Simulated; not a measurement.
# [TbCl6]3- (septet): one molecule under many settings

How do the results and run time of [TbCl6]3- (septet) respond when the settings are drawn wide?

Method: the settings change from run to run; program: unnamed code, Gaussian basis.

## 1. The relaxed structure

The geometry comes from an earlier relaxation with r2SCAN-D4/def2-SVP; it is a stationary point, not always the lowest conformer. Tb takes a core potential in def2 sets; no spin-orbit term is included.

7 atoms, charge -3, spin multiplicity 7.

Atoms are counted from 1 here; the program's logs count them from 0.

Bond lengths: Tb1–Cl2 2.726 Å, Tb1–Cl3 2.727 Å, Tb1–Cl4 2.727 Å, Tb1–Cl5 2.726 Å, Tb1–Cl6 2.726 Å, Tb1–Cl7 2.727 Å. Angles: Cl2–Tb1–Cl3 179.9°, Cl2–Tb1–Cl4 89.9°, Cl2–Tb1–Cl5 90.1°, Cl2–Tb1–Cl6 89.9°, Cl2–Tb1–Cl7 90.0°, Cl3–Tb1–Cl4 90.2°, Cl3–Tb1–Cl5 89.9°, Cl3–Tb1–Cl6 90.1°, Cl3–Tb1–Cl7 90.0°, Cl4–Tb1–Cl5 179.9°, Cl4–Tb1–Cl6 90.1°, Cl4–Tb1–Cl7 89.8°, Cl5–Tb1–Cl6 90.0°, Cl5–Tb1–Cl7 90.0°, Cl6–Tb1–Cl7 179.9°.

Coordinates:

| atom | x (Å) | y (Å) | z (Å) |
| --- | --- | --- | --- |
| Tb1 | -0.0003 | 0.0011 | -0.0007 |
| Cl2 | -0.0191 | -0.0014 | 2.7251 |
| Cl3 | 0.0155 | 0.0036 | -2.7275 |
| Cl4 | 2.7265 | 0.0061 | 0.0244 |
| Cl5 | -2.7259 | -0.0099 | -0.0230 |
| Cl6 | -0.0098 | 2.7266 | 0.0043 |
| Cl7 | 0.0130 | -2.7262 | -0.0026 |

## 2. CAM-B3LYP/def2-TZVP

This run has atoms shaken by 0.15 Å, D3(BJ) dispersion.

Input file in.yaml:

```yaml
crystal:
  periodic: [false, false, false]
  atoms:
    - {symbol: Tb, position_ang: [0.226077, -0.027515, 0.122607]}
    - {symbol: Cl, position_ang: [-0.300515, 0.013060, 2.734592]}
    - {symbol: Cl, position_ang: [0.092225, 0.062174, -2.922120]}
    - {symbol: Cl, position_ang: [2.715283, -0.166692, -0.033252]}
    - {symbol: Cl, position_ang: [-2.795835, -0.166214, -0.349394]}
    - {symbol: Cl, position_ang: [-0.136539, 2.800359, -0.028494]}
    - {symbol: Cl, position_ang: [0.001671, -2.683743, 0.077653]}
basis:
  gaussian: {orbitals: def2-TZVP}
total_charge: -3
magnetization: {spin_polarized: true, initial_magnetization: 6}
hamiltonian: {xc: {name: CAM-B3LYP}, dispersion: d3bj}
scf: {omitted_lower_state_checks: [starts]}
output: {forces: true}
```

On the command line:

```
> dft run in.yaml --threads 4 --pin off --events-out ev --progress --plain --max-ram 6963MiB
```

Standard output (excerpt; [...] marks lines left out):

```text
Functional definition: CAM-B3LYP
  name "CAM-B3LYP"
  cite "Yanai, Tew & Handy, Chem. Phys. Lett. 393, 51 (2004) doi:10.1016/j.cplett.2004.06.011"
  cite "Iikura, Tsuneda, Yanai & Hirao, J. Chem. Phys. 115, 3540 (2001) doi:10.1063/1.1383587"
  cite "Becke, Phys. Rev. A 38, 3098 (1988) doi:10.1103/PhysRevA.38.3098"
  cite "Lee, Yang & Parr, Phys. Rev. B 37, 785 (1988) doi:10.1103/PhysRevB.37.785"
  cite "Vosko, Wilk & Nusair, Can. J. Phys. 58, 1200 (1980) doi:10.1139/p80-159"
[...]
  # Exact exchange under (alpha + beta erf(omega r))/r, Becke's under what is left of 1/r.
[...]
basis functions trapped inside cores are left out: 1
2031 factors; integrals over basis functions are off by at most 1.2e-3 eV
376 factors; integrals over basis functions are off by at most 3.0e-5 eV
[...]
mean field -97559.06291312 eV, -3585.2294341493 hartree, gradient 1.8e-8 eV, S^2 12.007421; 0 other end points of the search recorded, 0 dependent functions left out
[...]
reference -97559.06309063 eV, -3585.2294406725 hartree; 74, 68 occupied and 240, 246 virtual orbitals, 2031 factors
Total energy: -97559.44699464 eV, -3585.2435488847 hartree
Atom 0 at     0.226077    -0.027515     0.122607 Å, force    -2.676571     0.376145    -1.213584 eV/Å
Atom 1 at    -0.300515     0.013060     2.734592 Å, force     0.298552     0.041473     0.114782 eV/Å
Atom 2 at     0.092225     0.062174    -2.922120 Å, force     0.273756    -0.049322     0.465193 eV/Å
Atom 3 at     2.715283    -0.166692    -0.033252 Å, force     1.211498     0.081232     0.158790 eV/Å
Atom 4 at    -2.795835    -0.166214    -0.349394 Å, force     0.356552     0.046680     0.218600 eV/Å
Atom 5 at    -0.136539     2.800359    -0.028494 Å, force     0.330953    -0.376396     0.177364 eV/Å
Atom 6 at     0.001671    -2.683743     0.077653 Å, force     0.205260    -0.119811     0.078855 eV/Å
Dipole moment:     1.030775    -0.170153     0.744892 e Å
Checks for a lower state left out: starts
```

It took 2.2 min on 4 threads of Intel Xeon 6975P-C, shared host; peak memory 2.6 GiB.

Largest force 2.963 eV/Å, ⟨S²⟩ 12.007.

## 3. SVWN5/def2-TZVPP

This run has density fitting with def2-universal-jkfit, the search for lower states set to full.

Input file in.yaml:

```yaml
crystal:
  periodic: [false, false, false]
  atoms:
    - {symbol: Tb, position_ang: [-0.000338, 0.001106, -0.000683]}
    - {symbol: Cl, position_ang: [-0.019108, -0.001358, 2.725097]}
    - {symbol: Cl, position_ang: [0.015534, 0.003645, -2.727540]}
    - {symbol: Cl, position_ang: [2.726527, 0.006082, 0.024437]}
    - {symbol: Cl, position_ang: [-2.725855, -0.009941, -0.023004]}
    - {symbol: Cl, position_ang: [-0.009762, 2.726628, 0.004258]}
    - {symbol: Cl, position_ang: [0.013011, -2.726152, -0.002565]}
basis:
  gaussian: {orbitals: def2-TZVPP, fitting: {mean_field: def2-universal-jkfit}}
total_charge: -3
magnetization: {spin_polarized: true, initial_magnetization: 6}
hamiltonian: {xc: {name: SVWN5}}
scf: {lower_state_search: full}
```

Launched as before.

Standard output (excerpt; [...] marks lines left out):

```text
Functional definition: SVWN5
  name "SVWN5"
  cite "Dirac, Proc. Camb. Phil. Soc. 26, 376 (1930) doi:10.1017/S0305004100016108"
  cite "Slater, Phys. Rev. 81, 385 (1951) doi:10.1103/PhysRev.81.385"
  cite "Vosko, Wilk & Nusair, Can. J. Phys. 58, 1200 (1980) doi:10.1139/p80-159"
[...]
basis functions trapped inside cores are left out: 1
1206 factors; integrals over basis functions are off by at most 3.8e0 eV
[...]
mean field -97299.71685906 eV, -3575.6986424535 hartree, gradient 4.0e-6 eV, S^2 12.008388; 14 other end points of the search recorded, 0 dependent functions left out
reference -97299.71693114 eV, -3575.6986451026 hartree; 74, 68 occupied and 279, 285 virtual orbitals, 1206 factors
Total energy: -97299.71693114 eV, -3575.6986451026 hartree
```

Wall time 58 s (4 threads of Intel Xeon 6975P-C, shared host); peak memory 1.3 GiB.

⟨S²⟩ 12.008.

## 4. HF/ANO-RCC-VTZP

in.yaml: that of step 3 with these lines changed.

```diff
@@ -11,6 +11,7 @@
 basis:
-  gaussian: {orbitals: def2-TZVPP, fitting: {mean_field: def2-universal-jkfit}}
+  gaussian: {orbitals: ANO-RCC-VTZP}
 total_charge: -3
 magnetization: {spin_polarized: true, initial_magnetization: 6}
-hamiltonian: {xc: {name: SVWN5}}
-scf: {lower_state_search: full}
+hamiltonian: {xc: {name: HF}}
+scf: {omitted_lower_state_checks: [starts]}
+output: {forces: true}
```

Launched as before.

Standard output (excerpt; [...] marks lines left out):

```text
Functional definition: HF
  name "HF"
  cite "Fock, Z. Phys. 61, 126 (1930) doi:10.1007/BF01340294"
  parent pbe
[...]
2205 factors; integrals over basis functions are off by at most 4.7e-4 eV
[...]
mean field -393768.04344984 eV, -14470.7086912153 hartree, gradient 6.7e-9 eV, S^2 12.008972; 0 other end points of the search recorded, 0 dependent functions left out
[...]
reference -393768.04344984 eV, -14470.7086912153 hartree; 88, 82 occupied and 220, 226 virtual orbitals, 2205 factors
Total energy: -393768.04344984 eV, -14470.7086912153 hartree
Relativity: scalar
Atom 0 at    -0.000338     0.001106    -0.000683 Å, force     0.005961    -0.010920     0.000378 eV/Å
Atom 1 at    -0.019108    -0.001358     2.725097 Å, force    -0.020341     0.011403     0.598914 eV/Å
Atom 2 at     0.015534     0.003645    -2.727540 Å, force     0.021227    -0.010000    -0.593340 eV/Å
Atom 3 at     2.726527     0.006082     0.024437 Å, force     0.593855    -0.005975    -0.013248 eV/Å
Atom 4 at    -2.725855    -0.009941    -0.023004 Å, force    -0.599281     0.009470     0.010293 eV/Å
Atom 5 at    -0.009762     2.726628     0.004258 Å, force    -0.012761     0.598510     0.010463 eV/Å
Atom 6 at     0.013011    -2.726152    -0.002565 Å, force     0.011339    -0.592488    -0.013459 eV/Å
Dipole moment:    -0.001997     0.004216    -0.000759 e Å
Checks for a lower state left out: starts
```

It took 3.1 min on 4 threads of Intel Xeon 6975P-C, shared host; peak memory 3.5 GiB.

Largest force 0.599 eV/Å, ⟨S²⟩ 12.009.

## 5. All runs side by side

| level | charge | multiplicity | geometry | functions | energy (eV) | time |
| --- | --- | --- | --- | --- | --- | --- |
| CAM-B3LYP/def2-TZVP | -3 | 7 | shaken | 314 | -97559.447 | 2.2 min |
| SVWN5/def2-TZVPP | -3 | 7 | relaxed | 353 | -97299.717 | 58 s |
| HF/ANO-RCC-VTZP | -3 | 7 | relaxed | 308 | -393768.043 | 3.1 min |

## 6. Summary of results

```
                                         quantity                     value
                                             runs                         3
                                         quickest    SVWN5/def2-TZVPP, 58 s
                                          slowest  HF/ANO-RCC-VTZP, 3.1 min
spread of total energies, same state and geometry               296468.3 eV
```

**Reading.** Run time spans a factor of 3, from SVWN5/def2-TZVPP to HF/ANO-RCC-VTZP. The jobs differ in tasks and options as well as level. Total energies at one charge and spin differ by 296468 eV between levels, so only differences within one level mean anything. Some of these runs are scalar-relativistic and others not, which shifts the totals of all-electron atoms past neon by several eV an atom and more; core potentials, where a basis has them, take the core out of the total altogether. At the r2SCAN-D4/def2-SVP geometry and in the same state, the sound runs without point charges leave forces up to 0.60 eV/Å (HF/ANO-RCC-VTZP), against 3.0 eV/Å where the atoms were moved.

A small anion of this charge may not be bound in the gas phase; the finite basis can hold electrons that would leave.
